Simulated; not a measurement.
# MoSiH2 (triplet): geometry optimisation

Aim: relax a generated start of MoSiH2 (triplet) and see which bonds hold.

Method: UKS PBE0/def2-TZVP; program: unnamed code, Gaussian basis.

**1. Where the work starts**

4 atoms, charge 0, spin multiplicity 3.

Atoms are counted from 1 here; the program's logs count them from 0.

Bond lengths: Mo1–Si2 2.367 Å, Si2–H3 1.470 Å, Si2–H4 1.470 Å. Angles: Mo1–Si2–H3 113.4°, Mo1–Si2–H4 113.4°, H3–Si2–H4 133.2°.

The start was built by rule and, where that kept it together, relaxed with GFN2-xTB. Sticks and bond lists go by distance. No spin-orbit coupling is included. Elements past krypton take def2 core potentials. 

**2. Relaxation**

Input file in.yaml:

```yaml
crystal:
  periodic: [false, false, false]
  atoms:
    - {symbol: Mo, position_ang: [-0.574541, -0.001306, -0.000676]}
    - {symbol: Si, position_ang: [1.792050, 0.004074, 0.002110]}
    - {symbol: H, position_ang: [2.373490, 1.354586, -0.000154]}
    - {symbol: H, position_ang: [2.379617, -1.343782, 0.005750]}
basis:
  gaussian: {orbitals: def2-TZVP}
magnetization: {spin_polarized: true, initial_magnetization: 2}
hamiltonian: {xc: pbe0}
relax: {f_tol: 0.004, max_steps: 80}
```

Run with:

```console
> dft run in.yaml --threads 1 --pin off --events-out ev --progress --plain --max-ram 2176MiB
```

What it wrote, shortened:

```text
Functional definition: PBE0
  name "PBE0"
  cite "Adamo & Barone, J. Chem. Phys. 110, 6158 (1999) doi:10.1063/1.478522"
  cite "Perdew, Burke & Ernzerhof, Phys. Rev. Lett. 77, 3865 (1996) doi:10.1103/PhysRevLett.77.3865"
  parent pbe
[...]
734 factors; their error is unknown
[...]
mean field -9758.25558098 eV, -358.6092782179 hartree, gradient 6.4e-9 eV, S^2 3.473542; 26 other end points of the search recorded, 0 dependent functions left out
[...]
reference -9758.25561218 eV, -358.6092793644 hartree; 16, 14 occupied and 73, 75 virtual orbitals, 734 factors
relax step   1: F+E_penalty+E_count = -9758.25558098 eV  Δ(F+E_penalty+E_count) = +0.000e0 eV  max|allowed force component| = 1.987e0 eV/Å  Δτ_max = 0.0000 Å  (1720 SCF iters, accepted)
[...]
relax step   4: F+E_penalty+E_count = -9758.59008941 eV  Δ(F+E_penalty+E_count) = -3.207e-4 eV  max|allowed force component| = 5.929e-3 eV/Å  Δτ_max = 0.0073 Å  (146 SCF iters, accepted)
[...]
relax step   5: F+E_penalty+E_count = -9758.59009755 eV  Δ(F+E_penalty+E_count) = -8.140e-6 eV  max|allowed force component| = 2.309e-4 eV/Å  Δτ_max = 0.0010 Å  (196 SCF iters, accepted)
734 factors; their error is unknown
[...]
mean field -9758.59009755 eV, -358.6215714750 hartree, gradient 8.0e-6 eV, S^2 3.415744; 16 other end points of the search recorded, 0 dependent functions left out
[...]
reference -9758.59012845 eV, -358.6215726106 hartree; 16, 14 occupied and 73, 75 virtual orbitals, 734 factors
Total energy: -9758.59012845 eV, -358.6215726106 hartree
Atom 0 at    -0.711305    -0.001617    -0.000837 Å, force    -0.000181    -0.000000    -0.000000 eV/Å
Atom 1 at     1.630782     0.003707     0.001920 Å, force     0.000231     0.000001     0.000000 eV/Å
Atom 2 at     2.522847     1.204583     0.000350 Å, force    -0.000025    -0.000086     0.000000 eV/Å
Atom 3 at     2.528291    -1.193101     0.005596 Å, force    -0.000025     0.000086    -0.000000 eV/Å
Dipole moment:    -0.716347    -0.001628    -0.000843 e Å
```

It took 7.7 min on 1 thread of Arm Neoverse N1, shared host; peak memory 0.26 GiB.

Relaxation path:

| step | energy from step 1 (eV) | largest force component (eV/Å) |
| --- | --- | --- |
| 1 | 0.0000 | 1.9870 |
| 2 | -0.3216 | 0.3738 |
| 3 | -0.3342 | 0.0700 |
| 4 | -0.3345 | 0.0059 |
| 5 | -0.3345 | 0.0002 |

Bond lengths before and after, largest changes first:

| bond | before (Å) | after (Å) | change (Å) |
| --- | --- | --- | --- |
| Si2–H3 | 1.470 | 1.496 | +0.026 |
| Si2–H4 | 1.470 | 1.496 | +0.026 |
| Mo1–Si2 | 2.367 | 2.342 | -0.025 |

Mulliken charges at the end point, from the report:

| atom | value (e) |
| --- | --- |
| Mo1 | 0.21 |
| Si2 | -0.18 |
| H3 | -0.02 |
| H4 | -0.02 |

At the end: Bond lengths: Mo1–Si2 2.342 Å, Si2–H3 1.496 Å, Si2–H4 1.496 Å. Angles: Mo1–Si2–H3 126.7°, Mo1–Si2–H4 126.7°, H3–Si2–H4 106.5°.

**3. What came out**

```
                  quantity          value
                     steps              5
             energy gained       0.335 eV
shift from the start (rms)        0.183 Å
              total energy  -9758.5901 eV
             dipole moment         3.44 D
                      ⟨S²⟩          3.416
```

In words: The bonds of the start are those of the end. Si2–H3 went from 1.470 to 1.496 Å. The determinant is spin-contaminated (excess 1.42). No vibrations were run, so this is a stationary point, not a proven minimum, and this spin need not be the ground state's.
